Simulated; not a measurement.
# Mg2NCl: bonding charge in real space, part 2 of 2

Aim: see in Mg2NCl how the density differs from that of free atoms, which states sit where, how the density follows a moved atom, where an added electron goes, how charge passes between sublattices and how the functional moves the density. The geometry is as listed and is not relaxed.

DFT PBE, scalar-relativistic, plane waves, PAW. Earlier steps stand in the parts before.

## (7) The crystal without its Mg atoms

The atoms left keep their places in the same cell.

Contents of input.yaml:

```yaml
crystal:
  lattice:
    - [-1.6606666161, 2.8763589535, 0.0]
    - [-3.3213332322, 0.0, 0.0]
    - [-1.6606666161, 0.9587863178, 6.002977]
  atoms:
    - { symbol: "N", position: [0.5, 0.5, 0.5], spin: 1.0 }
    - { symbol: Cl, position: [0.0, 0.0, 0.0], spin: 1.0 }
magnetization:
  spin_polarized: true
basis:
  ecutwfc: 420
  fft_grid_basis: typed
kpoints:
  mp_grid: { grid: [12, 12, 10] }
hamiltonian:
  xc: pbe
  pseudopotentials: { kind: paw }
scf:
  occupations: { method: gaussian, width: 0.1 }
output:
  forces: true
  stress: true
  eigenvalues: true
  bader: true
  write_density: true
  volumetric_format: npy
  populations: true
```

Run with:

```
dft run input.yaml --threads 1 --pin off --max-ram 2560MiB --backend cpu --events-out ev --progress --plain --runs-dir out
```

The log of the run (excerpt; [...] marks lines left out):

```text
Warning: crystal.symmetry: narrowed to the stabiliser of the k-point mesh — unitary ops 12 → 4; excluded 8 operations that carry a point of the 12×12×10 mesh (shift [0, 0, 0]) off the mesh (the run samples exactly the mesh kpoints.mp_grid names, as under crystal.symmetry.detect: false, [...]
Warning: RAYON_NUM_THREADS=1 ignored (pool sized by the plan → 1); use --threads N
[...]
Pseudopotentials: kind: paw
Pseudopotential: N, paw, valence charge 5, recommended cutoff 420 eV (normal), N.paw
Pseudopotential: Cl, paw, valence charge 7, recommended cutoff 420 eV (normal), Cl.paw
Functional definition: PBE
[...]
Crystal: 2 atoms, lattice volume = 57.349 Å³
Basis set: ecut = 420 eV, 1137 PW (Γ), exchange–correlation on 48×48×90 points (8 copies of the dense FFT grid, shifted against one another)
Bands: 11, of which v1, the nominal top of the filled ones, is band 6 counted from 1 (5 counted from 0)
Symmetry: 4 space group operations
k-points: 398 of 1440
[...]
Starting moments: Σ|m| = 2 μB on 2 of 2 sites
[...]
Free energy (F): -1457.274610 eV
[...]
E sigma→0 (E₀):  -1457.268994 eV
Entropy (-TS):   -0.011232 eV (-5.616 meV/atom)
Fermi energy:    -2.139914 eV
[...]
--- Forces (eV/Å), atoms counted from 1 ---
  atom   1  N      0.00000000     0.00000000     0.00000000
  atom   2  Cl     0.00000000     0.00000000    -0.00000000
[...]
--- Stress (GPa, compression-positive) ---
       -1.764199      -0.000007       0.000006
       -0.000007      -1.764207      -0.000004
        0.000006      -0.000004      -0.039883
  P = ⅓ Tr σ = -1.1894 GPa (-11.894 kbar)
--- Band table (eV; the first three rows and the last of 796) ---
  k-point 0 ↑: bands = ["-16.0578", "-14.6747", "-4.1972", "-2.2382", "-2.2382", "-2.1828", "-2.0912", "-2.0912", "5.8414", "8.5292", "10.6580"]
[...]
--- Löwdin populations: 2 sites ---
  site symbol       q [e]    m [muB]
     0      N      4.9643     2.8869
     1     Cl      7.0263     0.9211
  spilling = 0.000779 (of n_electrons = 12.000000)
--- Bader charges: 2 sites ---
  site symbol  charge [e]  shift [e]    m [muB]
     0      N      0.0358     0.0000     2.8592
     1     Cl     -0.0358     0.0000     0.9510
  estimated error of the sums over rays = 4.2e-5 e
```

Run time: 96 s. Hardware: 1 thread of Arm Neoverse N1, shared host; peak memory 0.64 GiB.

## (8) The Mg sublattice alone

The atoms left keep their places in the same cell.

Contents of input.yaml:

```yaml
crystal:
  lattice:
    - [-1.6606666161, 2.8763589535, 0.0]
    - [-3.3213332322, 0.0, 0.0]
    - [-1.6606666161, 0.9587863178, 6.002977]
  atoms:
    - { symbol: Mg, position: [0.777185, 0.777185, 0.668445] }
    - { symbol: Mg, position: [0.222815, 0.222815, 0.331555] }
basis:
  ecutwfc: 420
  fft_grid_basis: typed
kpoints:
  mp_grid: { grid: [12, 12, 10] }
hamiltonian:
  xc: pbe
  pseudopotentials: { kind: paw }
scf:
  occupations: { method: gaussian, width: 0.1 }
output:
  forces: true
  stress: true
  eigenvalues: true
  bader: true
  write_density: true
  volumetric_format: npy
```

Run with:

```
dft run input.yaml --threads 1 --pin off --max-ram 2560MiB --backend cpu --events-out ev --progress --plain --runs-dir out
```

The log of the run (excerpt; [...] marks lines left out):

```text
Warning: crystal.symmetry: narrowed to the stabiliser of the k-point mesh — unitary ops 12 → 4; excluded 8 operations that carry a point of the 12×12×10 mesh (shift [0, 0, 0]) off the mesh (the run samples exactly the mesh kpoints.mp_grid names, as under crystal.symmetry.detect: false, [...]
Warning: RAYON_NUM_THREADS=1 ignored (pool sized by the plan → 1); use --threads N
[...]
[... 3 set-up lines as earlier in the session ...]
[...]
Crystal: 2 atoms, lattice volume = 57.349 Å³
Basis set: ecut = 420 eV, 1137 PW (Γ), exchange–correlation on 48×48×90 points (8 copies of the dense FFT grid, shifted against one another)
Bands: 14, of which v1, the nominal top of the filled ones, is band 10 counted from 1 (9 counted from 0)
[... 1 set-up line as earlier in the session ...]
k-points: 398 of 1440
[...]
SCF iter   1: F=—  HF=-3846.870086 eV  |F-HF|=—  |Δ(HF+E_count)|=         —  Δρ=1.43e-3  dr2=4.81e-3  ethr=1.77e-3  ⟨swp⟩=5.0  Hψ=28490  notcnv=0
[...]
SCF iter   8: F=-3846.868511 eV  HF=-3846.868511 eV  |F-HF|=1.59e-8  |Δ(HF+E_count)|=   1.25e-7  Δρ=4.53e-6  dr2=1.66e-8  ethr=5.00e-10  ⟨swp⟩=4.3  Hψ=16326  notcnv=0
[...]
SCF converged after 8 iterations
Free energy (F): -3846.868511 eV
[...]
E sigma→0 (E₀):  -3846.866445 eV
Entropy (-TS):   -0.004133 eV (-2.066 meV/atom)
Fermi energy:    3.848912 eV
[...]
--- Forces (eV/Å), atoms counted from 1 ---
  atom   1  Mg    -0.00015630     0.00009024     1.42012580
  atom   2  Mg     0.00015630    -0.00009024    -1.42012580
[...]
--- Stress (GPa, compression-positive) ---
       -0.456406      -0.011004       0.001612
       -0.011004      -0.469113      -0.000931
        0.001612      -0.000931       3.908943
  P = ⅓ Tr σ = 0.9945 GPa (9.945 kbar)
--- Band table (eV; the first three rows and the last of 398) ---
  k-point 0: bands = ["-72.2501", "-72.2407", "-39.0498", "-38.9982", "-38.9888", "-38.9887", "-38.9718", "-38.9717", "-2.5475", "1.9280", "2.8132", "13.1036", "13.7794", "13.7794"]
[...]
--- Bader charges: 2 sites ---
  site symbol  charge [e]  shift [e]
     0     Mg      0.0000     0.0010
     1     Mg      0.0000     0.0010
  estimated error of the sums over rays = 3.8e-4 e
```

Wall time 59 s (1 thread of Arm Neoverse N1, shared host); peak memory 0.49 GiB.

## (9) Summary of results

What follows sums up all 2 parts.

```
                         quantity                                       value
                  gap on the mesh                                     2.25 eV
                         pressure                                    -0.1 GPa
                    Bader charges               Mg +1.67, N -2.39, Cl -0.95 e
      the top of the valence band                            N 2p (over 95 %)
the bottom of the conduction band  Mg 3s (55 %), N 2s (25 %) and Cl 3s (10 %)
stiffness against the shift of N3                                   7.9 eV/Å²
```

In words: In space (atomic cells sized by Bader volumes, not orbital character) the change of density that the added electron brings, screening included, divides as Cl about 45 %, N about 35 % and Mg about 20 %; this need not match the band edge's orbital character. Some planned runs did not finish and are left out. Some metallic runs here have no spin polarisation while others do, so their energies compare only roughly.

These are semilocal Kohn-Sham gaps, which aren't the measured quantity. Such gaps usually fall short of the measured ones.
